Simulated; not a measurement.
# TiBr: a trial structure relaxed, part 2 of 3

The task: take a trial cell of TiBr to zero force and stress.

DFT PBE, scalar-relativistic, plane waves, PAW. The steps go on from the part before.

## Step 3: Final relaxation

The input, input.yaml:

```yaml
crystal:
  lattice:
    - [0.0, 2.69894832, 2.69894832]
    - [2.69894832, 0.0, 2.69894832]
    - [2.69894832, 2.69894832, 0.0]
  atoms:
    - { symbol: Ti, position: [0.0, 0.0, 0.0], spin: 1.01 }
    - { symbol: Br, position: [0.5, 0.5, 0.5] }
basis:
  ecutwfc: 420
kpoints:
  mp_grid: { grid: [18, 18, 18] }
hamiltonian:
  xc: pbe
scf:
  occupations: { method: gaussian, width: 0.1 }
output:
  forces: true
  stress: true
  eigenvalues: true
  populations: true
magnetization:
  spin_polarized: true
relax:
  adjacent_minimum: "off"
  f_tol: 0.01
  max_steps: 80
  cell: { stress_tol: 0.05 }
```

On the command line:

```
dft run input.yaml --threads 1 --pin off --max-ram 2560MiB --backend cpu --events-out ev --progress --plain --runs-dir out
```

The program printed:

```text
Warning: RAYON_NUM_THREADS=1 ignored (pool sized by the plan → 1); use --threads N
Engine: dft, aarch64-unknown-linux-gnu
Pseudopotentials: kind: paw
Pseudopotential: Ti, paw, valence charge 12, recommended cutoff 420 eV (normal), Ti.paw
Pseudopotential: Br, paw, valence charge 7, recommended cutoff 420 eV (normal), Br.paw
Functional definition: PBE
  parameter kappa = 0.804
  parameter beta = 0.06672455060314922
  exchange = pbe_x(kappa = kappa, mu = beta*pi^2/3)
  correlation = pbe_c(beta = beta)
Crystal: 2 atoms, lattice volume = 39.320 Å³
Basis set: ecut = 420 eV, 749 PW (Γ), exchange–correlation on 54×54×54 points (8 copies of the dense FFT grid, shifted against one another)
Bands: 15, of which v1, the nominal top of the filled ones, is band 10 counted from 1 (9 counted from 0)
Symmetry: 48 space group operations
Space group: Fm-3m (ITA 225), of the structure as read, at distance tolerance 3.4e-5 Å
Magnetic group: BNS 225.116 (UNI 1618), of the structure as read, at distance tolerance 3.4e-5 Å
k-points: 195 of 5832
Non-local potential: Ti, projectors of the file, l = 0: 3, l = 1: 2, l = 2: 3, l = 3: 1
Non-local potential: Br, projectors of the file, l = 0: 2, l = 1: 2, l = 2: 2
PAW form: soft (Blöchl's): semilocal exchange-correlation on the pseudo side does not see the compensation charge
PAW one-centre angular grid: Ti, 590 points (default); XC on 64 Gauss nodes
PAW one-centre angular grid: Br, 110 points (default); XC on 64 Gauss nodes
Initial density: superposition of atomic densities (chi_scale 0.1, normalization cell, long waves kept (reshape's long-wave potential 0.00 eV rms))
Starting moments: Σ|m| = 1.01 μB on 1 of 2 sites
Initial wavefunctions: pseudopotential atomic-orbital guess
Functional: x = pbe(κ = 0.804, μ = 0.2195149727645171), c = pbe(β = 0.06672455060314922)
SCF iter   1: F=—  HF=-5282.313855 eV  |F-HF|=—  |Δ(HF+E_count)|=         —  Δρ=5.47e-2 (↑5.47e-2 ↓4.22e-2)  dr2=5.66e0  dr2_m=1.74e-2  M=1.135 μB ∫|m|=1.139 μB  β_m=0.30  ethr=3.10e-3  ⟨swp⟩=5.8  Hψ=30868  notcnv=0
Mixer restart at iter 1: flushing history
preconditioner: auto → Kerker (q_TF=auto, 2.417 Å⁻¹)  [metal: Δε(μ)=0.004 eV  Ē_g=8.580 eV  σ=0.100 eV  W_gap=0.02  n_scr=14 (ndim 8)  ℏωp=19.6 eV  f_vac=0.000  D(μ)=4.52/eV (n_scr^D=58)]
spin=Collinear: Kerker preconditioning applied to the charge; magnetization (m = ρ↑ − ρ↓) channel mixes plain (no charge-response kernel on spin).
SCF iter   2: F=—  HF=-5282.599883 eV  |F-HF|=—  |Δ(HF+E_count)|=   2.86e-1  Δρ=3.13e-2 (↑3.13e-2 ↓2.59e-2)  dr2=2.27e0  dr2_m=3.90e-3  M=1.146 μB ∫|m|=1.149 μB  β_m=0.51  ethr=3.10e-3  ⟨swp⟩=3.1  Hψ=14162  notcnv=0  defer=184
SCF iter   3: F=—  HF=-5282.524231 eV  |F-HF|=—  |Δ(HF+E_count)|=   7.57e-2  Δρ=7.82e-3 (↑7.82e-3 ↓6.51e-3)  dr2=8.32e-2  dr2_m=6.78e-4  M=1.201 μB ∫|m|=1.202 μB  β_m=0.69  ethr=3.10e-3  ⟨swp⟩=3.6  Hψ=14468  notcnv=0  defer=177
SCF iter   4: F=—  HF=-5282.495138 eV  |F-HF|=—  |Δ(HF+E_count)|=         —  Δρ=3.62e-3 (↑2.12e-3 ↓3.62e-3)  dr2=3.54e-3  dr2_m=1.74e-3  M=1.300 μB ∫|m|=1.301 μB  β_m=0.69  ethr=4.38e-4  ⟨swp⟩=3.0  Hψ=13827  notcnv=0  defer=188
Mixer restart at iter 4: flushing history
SCF iter   5: F=—  HF=-5282.500256 eV  |F-HF|=—  |Δ(HF+E_count)|=   5.12e-3  Δρ=1.81e-3 (↑1.48e-3 ↓1.81e-3)  dr2=4.20e-4  dr2_m=8.14e-4  M=1.325 μB ∫|m|=1.326 μB  β_m=0.85  ethr=1.86e-5  ⟨swp⟩=2.9  Hψ=10248  notcnv=0  defer=188
SCF iter   6: F=—  HF=-5282.500756 eV  |F-HF|=—  |Δ(HF+E_count)|=   5.00e-4  Δρ=4.71e-4 (↑2.67e-4 ↓4.71e-4)  dr2=3.89e-5  dr2_m=3.83e-5  M=1.349 μB ∫|m|=1.351 μB  β_m=0.86  ethr=2.21e-6  ⟨swp⟩=2.4  Hψ=8876  notcnv=0  defer=188
SCF iter   7: F=—  HF=-5282.500773 eV  |F-HF|=—  |Δ(HF+E_count)|=   1.67e-5  Δρ=6.08e-4 (↑6.08e-4 ↓2.79e-4)  dr2=6.42e-5  dr2_m=6.80e-5  M=1.366 μB ∫|m|=1.368 μB  β_m=0.86  ethr=2.05e-7  ⟨swp⟩=2.0  Hψ=9851  notcnv=0  defer=188
SCF iter   8: F=—  HF=-5282.500784 eV  |F-HF|=—  |Δ(HF+E_count)|=   1.15e-5  Δρ=1.53e-4 (↑1.53e-4 ↓1.05e-4)  dr2=3.73e-6  dr2_m=5.37e-6  M=1.382 μB ∫|m|=1.384 μB  β_m=0.93  ethr=2.05e-7  ⟨swp⟩=2.0  Hψ=9719  notcnv=0  defer=188
SCF iter   9: F=—  HF=-5282.500786 eV  |F-HF|=—  |Δ(HF+E_count)|=   1.72e-6  Δρ=3.61e-5 (↑3.61e-5 ↓1.67e-5)  dr2=6.34e-7  dr2_m=1.90e-7  M=1.386 μB ∫|m|=1.388 μB  β_m=0.97  ethr=1.97e-8  ⟨swp⟩=2.0  Hψ=9343  notcnv=0  defer=188
SCF iter  10: F=—  HF=-5282.500786 eV  |F-HF|=—  |Δ(HF+E_count)|=  2.48e-10  Δρ=1.68e-5 (↑1.68e-5 ↓1.21e-5)  dr2=1.41e-8  dr2_m=7.23e-8  M=1.385 μB ∫|m|=1.388 μB  β_m=0.98  ethr=3.34e-9  ⟨swp⟩=2.1  Hψ=7314  notcnv=0  defer=188
SCF iter  11: F=—  HF=-5282.500786 eV  |F-HF|=—  |Δ(HF+E_count)|=   4.29e-8  Δρ=3.76e-6 (↑3.76e-6 ↓2.12e-6)  dr2=1.36e-9  dr2_m=2.86e-9  M=1.386 μB ∫|m|=1.388 μB  β_m=0.99  ethr=7.43e-11  ⟨swp⟩=2.3  Hψ=10031  notcnv=0  defer=188
SCF iter  12: F=-5282.500786 eV  HF=-5282.500786 eV  |F-HF|=1.82e-12  |Δ(HF+E_count)|=   2.48e-9  Δρ=2.15e-7 (↑2.15e-7 ↓2.02e-7)  dr2=4.75e-11  dr2_m=7.35e-12  M=1.386 μB ∫|m|=1.389 μB  ethr=7.18e-12  ⟨swp⟩=3.9  Hψ=21501  notcnv=0
SCF 1 converged in 12 iterations: F = -5282.500786 eV  dr2 = 4.75e-11
relax step   1: F+E_penalty+E_count = -5282.50078609 eV  Δ(F+E_penalty+E_count) = +0.000e0 eV  max|allowed force component| = 3.188e-30 eV/Å  Δτ_max = 0.0000 Å  P = +0.433 GPa  Ω = 39.320 Å³  (12 SCF iters, dr2 threshold 1.00e-7 eV, accepted)
Crystal: 2 atoms, lattice volume = 39.608 Å³
Initial density: handed on by an earlier stage of this run
Starting moments: Σ|m| = 1.01 μB on 1 of 2 sites; this step starts from the density that it was given
Initial wavefunctions: those handed on with the density
iter 1 solved again at ethr=1.94e-7 eV; its pass at ethr=3.10e-3 eV (dr2=3.69e-5 eV) is discarded
SCF iter   1: F=—  HF=-5282.501422 eV  |F-HF|=—  |Δ(HF+E_count)|=         —  Δρ=1.45e-3 (↑1.45e-3 ↓1.30e-3)  dr2=4.17e-5  dr2_m=6.76e-4  M=1.431 μB ∫|m|=1.433 μB  β_m=0.65  ethr=1.94e-7  ⟨swp⟩=2.5  Hψ=36790  notcnv=0
preconditioner: auto → none  [metal: Δε(μ)=0.004 eV  Ē_g=9.516 eV  σ=0.100 eV  W_gap=0.02  n_scr=8 (ndim 8)  ℏωp=19.6 eV  f_vac=0.000  D(μ)=3.85/eV (n_scr^D=58)]
SCF iter   2: F=—  HF=-5282.501348 eV  |F-HF|=—  |Δ(HF+E_count)|=   7.44e-5  Δρ=7.74e-4 (↑7.70e-4 ↓7.74e-4)  dr2=9.71e-7  dr2_m=2.16e-4  M=1.440 μB ∫|m|=1.442 μB  β_m=0.65  ethr=1.94e-7  ⟨swp⟩=2.0  Hψ=9271  notcnv=0
SCF iter   3: F=—  HF=-5282.501362 eV  |F-HF|=—  |Δ(HF+E_count)|=   1.45e-5  Δρ=3.03e-4 (↑3.03e-4 ↓2.19e-4)  dr2=6.65e-6  dr2_m=2.38e-5  M=1.457 μB ∫|m|=1.459 μB  β_m=0.64  ethr=5.11e-9  ⟨swp⟩=3.1  Hψ=11196  notcnv=0
SCF iter   4: F=—  HF=-5282.501367 eV  |F-HF|=—  |Δ(HF+E_count)|=   4.41e-6  Δρ=8.07e-5 (↑8.07e-5 ↓7.72e-5)  dr2=2.50e-7  dr2_m=2.16e-6  M=1.464 μB ∫|m|=1.466 μB  β_m=0.82  ethr=5.11e-9  ⟨swp⟩=2.1  Hψ=9898  notcnv=0
SCF iter   5: F=—  HF=-5282.501372 eV  |F-HF|=—  |Δ(HF+E_count)|=   5.77e-6  Δρ=1.09e-4 (↑1.09e-4 ↓5.10e-5)  dr2=2.21e-6  dr2_m=2.25e-6  M=1.471 μB ∫|m|=1.472 μB  β_m=0.82  ethr=1.32e-9  ⟨swp⟩=2.2  Hψ=9941  notcnv=0
SCF iter   6: F=—  HF=-5282.501377 eV  |F-HF|=—  |Δ(HF+E_count)|=   4.49e-6  Δρ=3.11e-5 (↑3.11e-5 ↓1.06e-5)  dr2=2.88e-7  dr2_m=1.46e-7  M=1.477 μB ∫|m|=1.479 μB  β_m=0.91  ethr=1.32e-9  ⟨swp⟩=2.6  Hψ=10392  notcnv=0
SCF iter   7: F=—  HF=-5282.501378 eV  |F-HF|=—  |Δ(HF+E_count)|=   1.29e-6  Δρ=4.82e-6 (↑4.25e-6 ↓4.82e-6)  dr2=3.51e-8  dr2_m=1.77e-9  M=1.480 μB ∫|m|=1.482 μB  β_m=0.95  ethr=1.32e-9  ⟨swp⟩=2.0  Hψ=9869  notcnv=0
SCF iter   8: F=-5282.501378 eV  HF=-5282.501378 eV  |F-HF|=6.35e-10  |Δ(HF+E_count)|=   9.14e-8  Δρ=1.33e-6 (↑1.33e-6 ↓4.17e-7)  dr2=1.03e-9  dr2_m=1.94e-10  M=1.480 μB ∫|m|=1.482 μB  ethr=1.85e-10  ⟨swp⟩=2.2  Hψ=20305  notcnv=0
SCF 2 converged in 8 iterations: F = -5282.501378 eV  dr2 = 1.03e-9
relax step   2: F+E_penalty+E_count = -5282.50137825 eV  Δ(F+E_penalty+E_count) = -5.922e-4 eV  max|allowed force component| = 2.613e-30 eV/Å  Δτ_max = 0.0000 Å  P = +0.275 GPa  Ω = 39.608 Å³  energy of the carried Pulay correction = -3.571e-5 eV  (8 SCF iters, dr2 threshold 2.00e-7 eV, accepted)
Crystal: 2 atoms, lattice volume = 40.121 Å³
iter 1 solved again at ethr=6.89e-7 eV; its pass at ethr=3.10e-3 eV (dr2=1.31e-4 eV) is discarded
SCF iter   1: F=—  HF=-5282.502060 eV  |F-HF|=—  |Δ(HF+E_count)|=         —  Δρ=2.61e-3 (↑2.61e-3 ↓2.33e-3)  dr2=1.48e-4  dr2_m=2.22e-3  M=1.562 μB ∫|m|=1.563 μB  β_m=0.65  ethr=6.89e-7  ⟨swp⟩=2.4  Hψ=36673  notcnv=0
preconditioner: auto → none  [metal: Δε(μ)=0.002 eV  Ē_g=9.471 eV  σ=0.100 eV  W_gap=0.01  n_scr=8 (ndim 8)  ℏωp=19.4 eV  f_vac=0.000  D(μ)=4.03/eV (n_scr^D=58)]
SCF iter   2: F=—  HF=-5282.501766 eV  |F-HF|=—  |Δ(HF+E_count)|=   2.94e-4  Δρ=1.36e-3 (↑1.36e-3 ↓1.36e-3)  dr2=2.61e-6  dr2_m=6.79e-4  M=1.578 μB ∫|m|=1.580 μB  β_m=0.65  ethr=6.89e-7  ⟨swp⟩=2.0  Hψ=9322  notcnv=0
SCF iter   3: F=—  HF=-5282.501803 eV  |F-HF|=—  |Δ(HF+E_count)|=   3.65e-5  Δρ=5.28e-4 (↑5.28e-4 ↓3.82e-4)  dr2=2.22e-5  dr2_m=7.30e-5  M=1.606 μB ∫|m|=1.608 μB  β_m=0.64  ethr=1.37e-8  ⟨swp⟩=3.2  Hψ=11440  notcnv=0
SCF iter   4: F=—  HF=-5282.501823 eV  |F-HF|=—  |Δ(HF+E_count)|=   1.98e-5  Δρ=1.59e-4 (↑1.59e-4 ↓1.29e-4)  dr2=1.15e-6  dr2_m=7.21e-6  M=1.618 μB ∫|m|=1.619 μB  β_m=0.82  ethr=1.37e-8  ⟨swp⟩=2.1  Hψ=9913  notcnv=0
SCF iter   5: F=—  HF=-5282.501847 eV  |F-HF|=—  |Δ(HF+E_count)|=   2.47e-5  Δρ=1.55e-4 (↑1.55e-4 ↓5.73e-5)  dr2=6.09e-6  dr2_m=3.91e-6  M=1.631 μB ∫|m|=1.632 μB  β_m=0.82  ethr=6.04e-9  ⟨swp⟩=2.3  Hψ=9992  notcnv=0
SCF iter   6: F=—  HF=-5282.501858 eV  |F-HF|=—  |Δ(HF+E_count)|=   1.05e-5  Δρ=1.56e-5 (↑1.56e-5 ↓8.87e-6)  dr2=1.85e-7  dr2_m=1.92e-8  M=1.639 μB ∫|m|=1.641 μB  β_m=0.91  ethr=6.04e-9  ⟨swp⟩=2.3  Hψ=10082  notcnv=0
SCF iter   7: F=—  HF=-5282.501859 eV  |F-HF|=—  |Δ(HF+E_count)|=   1.48e-6  Δρ=8.05e-6 (↑8.05e-6 ↓4.95e-6)  dr2=7.18e-8  dr2_m=3.88e-9  M=1.640 μB ∫|m|=1.642 μB  β_m=0.96  ethr=9.73e-10  ⟨swp⟩=2.0  Hψ=9696  notcnv=0
SCF iter   8: F=-5282.501860 eV  HF=-5282.501860 eV  |F-HF|=4.57e-10  |Δ(HF+E_count)|=   1.75e-7  Δρ=1.84e-6 (↑1.84e-6 ↓8.00e-7)  dr2=1.47e-9  dr2_m=5.19e-10  M=1.641 μB ∫|m|=1.642 μB  ethr=3.78e-10  ⟨swp⟩=2.4  Hψ=19944  notcnv=0
the search or the solves at the SCF's close seem to have found levels that the self-consistency loop had missed (the run counts 1). By its estimate they hold under 1e-12 electrons; where the run keeps them, the occupations were computed again with them
SCF 3 converged in 8 iterations: F = -5282.501860 eV  dr2 = 1.47e-9
relax step   3: F+E_penalty+E_count = -5282.50185953 eV  Δ(F+E_penalty+E_count) = -4.813e-4 eV  max|allowed force component| = 4.010e-30 eV/Å  Δτ_max = 0.0000 Å  P = +0.050 GPa  Ω = 40.121 Å³  energy of the carried Pulay correction = -9.866e-5 eV  (8 SCF iters, dr2 threshold 1.90e-7 eV, accepted)
[... 13 lines left out ...]
relax step   4: F+E_penalty+E_count = -5282.50185308 eV  Δ(F+E_penalty+E_count) = +6.450e-6 eV  max|allowed force component| = 2.077e-29 eV/Å  Δτ_max = 0.0000 Å  P = -0.029 GPa  Ω = 40.245 Å³  energy of the carried Pulay correction = -1.137e-4 eV  (9 SCF iters, dr2 threshold 6.31e-9 eV, accepted)
Initial wavefunctions: pseudopotential atomic-orbital guess (no wavefunctions were taken with the density)
iter 1 solved again at ethr=7.22e-7 eV; its pass at ethr=3.10e-3 eV (dr2=1.37e-4 eV) is discarded
SCF iter   1: F=—  HF=-5282.501945 eV  |F-HF|=—  |Δ(HF+E_count)|=         —  Δρ=4.82e-5 (↑4.82e-5 ↓3.63e-5)  dr2=8.40e-8  dr2_m=2.88e-8  M=1.669 μB ∫|m|=1.670 μB  β_m=0.65  ethr=7.22e-7  ⟨swp⟩=3.0  Hψ=46953  notcnv=0
eigensolver tolerance schedule: the retry pair's looser diagonalisation over-reported the residual by 1632.04 of it (diagonalisation noise at 0.61 of the residual, at the tolerance the schedule requests for it); recorded, not acted on — ethr = c·dr2/N_el stays at c = 1.0e-1
preconditioner: auto → none  [metal: Δε(μ)=0.001 eV  Ē_g=9.493 eV  σ=0.100 eV  W_gap=0.01  n_scr=8 (ndim 8)  ℏωp=19.4 eV  f_vac=0.000  D(μ)=4.04/eV (n_scr^D=58)]
SCF iter   2: F=—  HF=-5282.501962 eV  |F-HF|=—  |Δ(HF+E_count)|=   1.73e-5  Δρ=1.80e-5 (↑1.80e-5 ↓1.28e-5)  dr2=3.03e-8  dr2_m=6.26e-9  M=1.669 μB ∫|m|=1.671 μB  β_m=0.47  ethr=4.42e-10  ⟨swp⟩=3.0  Hψ=11447  notcnv=0
SCF iter   3: F=—  HF=-5282.501964 eV  |F-HF|=—  |Δ(HF+E_count)|=   1.39e-6  Δρ=1.09e-5 (↑1.09e-5 ↓8.40e-6)  dr2=3.68e-9  dr2_m=2.49e-9  M=1.669 μB ∫|m|=1.671 μB  β_m=0.60  ethr=1.60e-10  ⟨swp⟩=2.1  Hψ=9375  notcnv=0
SCF iter   4: F=—  HF=-5282.501965 eV  |F-HF|=—  |Δ(HF+E_count)|=   9.52e-7  Δρ=3.79e-6 (↑3.79e-6 ↓2.50e-6)  dr2=1.00e-9  dr2_m=2.85e-9  M=1.669 μB ∫|m|=1.671 μB  β_m=0.80  ethr=1.94e-11  ⟨swp⟩=2.5  Hψ=8631  notcnv=0
SCF iter   5: F=—  HF=-5282.501965 eV  |F-HF|=—  |Δ(HF+E_count)|=   2.63e-8  Δρ=1.89e-6 (↑1.89e-6 ↓1.31e-6)  dr2=1.05e-9  dr2_m=7.52e-10  M=1.670 μB ∫|m|=1.671 μB  β_m=0.72  ethr=5.27e-12  ⟨swp⟩=2.0  Hψ=9643  notcnv=0
SCF iter   6: F=—  HF=-5282.501964 eV  |F-HF|=—  |Δ(HF+E_count)|=   2.42e-7  Δρ=4.94e-7 (↑4.94e-7 ↓2.12e-7)  dr2=7.54e-11  dr2_m=3.22e-11  M=1.670 μB ∫|m|=1.671 μB  β_m=0.79  ethr=5.27e-12  ⟨swp⟩=2.0  Hψ=9364  notcnv=0
SCF iter   7: F=—  HF=-5282.501964 eV  |F-HF|=—  |Δ(HF+E_count)|=  5.82e-11  Δρ=8.32e-8 (↑8.32e-8 ↓8.11e-8)  dr2=1.30e-13  dr2_m=2.37e-12  M=1.670 μB ∫|m|=1.671 μB  β_m=0.89  ethr=1.00e-12  ⟨swp⟩=2.0  Hψ=9233  notcnv=0
SCF iter   8: F=-5282.501964 eV  HF=-5282.501964 eV  |F-HF|=0.00e0  |Δ(HF+E_count)|=  7.28e-12  Δρ=8.82e-9 (↑8.82e-9 ↓3.68e-9)  dr2=1.33e-14  dr2_m=8.34e-15  M=1.670 μB ∫|m|=1.671 μB  ethr=1.00e-12  ⟨swp⟩=4.3  Hψ=23033  notcnv=0
SCF 5 converged in 8 iterations: F = -5282.501964 eV  dr2 = 1.33e-14
relax step   5: F+E_penalty+E_count = -5282.50196445 eV  Δ(F+E_penalty+E_count) = -1.114e-4 eV  max|allowed force component| = 3.037e-29 eV/Å  Δτ_max = 0.0000 Å  P = -0.031 GPa  Ω = 40.245 Å³  stress off target by 3.06e-2 GPa  SCF on the basis re-selected at this cell (its energy is not comparable with the rows above)  (8 SCF iters)
basis re-selected at this cell: Δ(F+E_penalty+E_count) = -1.114e-4 eV, ΔP = -0.001 GPa vs the last step (what re-selecting the basis moved, of the pressure what is left beyond the Pulay correction that the steps carried, after the strain that the cell walked since its last selection, with what the two solves' SCF thresholds leave and, on support functions, any second-order correction that the steps lacked; it is no measure of the basis error at this ecutwfc). This SCF's stress stands 3.06e-2 GPa from its target on what of the cell is left free (relax.cell.stress_tol is 5.00e-2 GPa) and its largest allowed force component is 3.04e-29 eV/Å (relax.f_tol is 1.00e-2 eV/Å): within both
SCF converged after 8 iterations
Magnetization: 1.6697 μB (10.3348 up, 8.6652 down)
Absolute magnetization: 1.6709 μB (∫|ρ↑−ρ↓|, with the PAW one-centre terms)
Spin contamination: 0.0064 ħ² per cell (⟨S²⟩ above its minimum at these occupations)
Per-site moments (μB) at R_I (Å): [(1.2613903786343006, 1.1219775483575172), (0.03390256587355984, 1.1219775483575172)]
Free energy (F): -5282.501964 eV
Harris-Foulkes:  -5282.501964 eV  (|F-HF|=0.00e0)
Internal energy: -5282.481763 eV  (E = F + TS)
E sigma→0 (E₀):  -5282.491864 eV
Entropy (-TS):   -0.020201 eV (-10.101 meV/atom)
Fermi energy:    12.102900 eV
--- Per-component energies (eV) ---
  E_band       = -168.162075
  E_kinetic    = 408.940365
  E_local      = -1157.241138  (includes V_loc(G=0)·N_el)
  E_nonlocal   = 84.151427
  E_hartree    = 454.095033
  E_xc         = -361.583401
  E_vxc        = -225.277956  (∫ρ·V_xc dr)
  E_paw        = -3297.382823  (= ΣΔE_a)
  E_vpaw       = -186.924975  (= ΣTr[D̂ρ^β])
  E_aug_tail   = 0.000133  (compensation charges beyond the density's cutoff)
  E_ewald      = -1413.461359
  E_smearing   = -0.020201  (= −TS)
  E_closure    = -0.000000  (closes the sum)
  Σ components = -5282.501964   (vs F -5282.501964, Δ=0.00e0)
--- Forces (eV/Å), atoms counted from 1 ---
  atom   1  Ti    -0.00000000     0.00000000     0.00000000
  atom   2  Br     0.00000000    -0.00000000    -0.00000000
  max |Σ_I F_I| component: 4.86e-29 eV/Å
--- Stress (GPa, compression-positive) ---
       -0.030557       0.000000      -0.000000
        0.000000      -0.030557       0.000000
       -0.000000       0.000000      -0.030557
  P = ⅓ Tr σ = -0.0306 GPa (-0.306 kbar)
--- Band table (eV; the first three rows and the last of 390) ---
  k-point 0 ↑: bands = ["-45.7903", "-22.1346", "-22.1346", "-22.1346", "-7.0285", "6.6536", "6.6536", "6.6536", "10.7462", "10.7462", "10.7462", "11.1837", "11.1837", "11.1921", "19.3644"]
  k-point 1 ↑: bands = ["-45.7902", "-22.1363", "-22.1347", "-22.1347", "-7.0095", "6.4680", "6.5987", "6.5987", "10.7742", "10.7864", "10.7864", "11.2662", "11.2662", "11.3821", "19.1563"]
  k-point 2 ↑: bands = ["-45.7899", "-22.1413", "-22.1352", "-22.1352", "-6.9540", "6.0031", "6.4509", "6.4509", "10.8178", "10.8944", "10.8944", "11.5063", "11.5063", "11.8985", "18.6935"]
  k-point 194 ↓: bands = ["-44.5614", "-20.9425", "-20.9377", "-20.9285", "-6.2431", "4.5286", "4.7951", "5.0682", "12.1240", "12.7834", "13.1773", "13.5044", "13.8495", "16.4521", "18.2110"]
--- Relaxed structure (4 steps of the walk, 4 accepted, 1 SCFs on fresh bases) ---
  F+E_penalty+E_count = -5282.50196445 eV   max|allowed force component| = 3.037e-29 eV/Å   (the final SCF, on the basis selected at the relaxed cell)
  cell:  # Å, volume = 40.2449 Å³
    - [1.8789184190026059e-34, 2.7199455717757997, 2.7199455717757997]
    - [2.7199455717757997, 5.213202512969065e-33, 2.7199455717757997]
    - [2.7199455717757997, 2.7199455717757997, -4.821495786127452e-33]
  atoms:
    - { symbol: Ti, position: [1.4866361171333934e-36, -1.5795508744492448e-36, -1.4866361171333934e-36] }
    - { symbol: Br, position: [0.49999999999999994, 0.49999999999999994, 0.49999999999999994] }
--- Löwdin populations: 2 sites ---
  site symbol       q [e]    m [muB]
     0     Ti     11.7289     1.6216
     1     Br      7.0347    -0.0043
  spilling = 0.012447 (of n_electrons = 19.000000)
```

Wall time 70 s (1 thread of Arm Neoverse V2, shared host); peak memory 0.49 GiB.

Step by step:

```
step  energy from step 1 (eV/cell)  largest force component (eV/Å)  pressure (GPa)  volume (Å³)
   1                        0.0000                          0.0000            0.43        39.32
   2                       -0.0006                          0.0000            0.28        39.61
   3                       -0.0011                          0.0000            0.05        40.12
   4                       -0.0011                          0.0000           -0.03        40.24
   5                       -0.0012                          0.0000           -0.03        40.24
```

Step 1 is the start. Step 5 repeats the geometry before it on a plane-wave basis chosen anew for that cell, so its energy need not be comparable with the rows above.

Lengths and angles in the start's conventional setting:

|  | before | after | change |
| --- | --- | --- | --- |
| a (Å) | 5.398 | 5.440 | +0.8 % |
| b (Å) | 5.398 | 5.440 | +0.8 % |
| c (Å) | 5.398 | 5.440 | +0.8 % |
| volume (Å³/atom) | 19.66 | 20.12 | +2.4 % |
| shortest distance (Å) | 2.699 | 2.720 | +0.8 % |
| space group (0.01 Å) | Fm-3m | Fm-3m | same |

The run keeps the 48 symmetry operations of the start, so it could not have lowered the symmetry.

Site by site:

```
atom  moment in the atom's sphere (μB)  Löwdin electrons
 Ti1                              1.26             11.73
 Br2                              0.03              7.03
```

The Löwdin counts miss 0.24 of the 19 electrons, which the atomic orbitals do not span, so they are no charges.

(Part 2 of 3 ends here.)
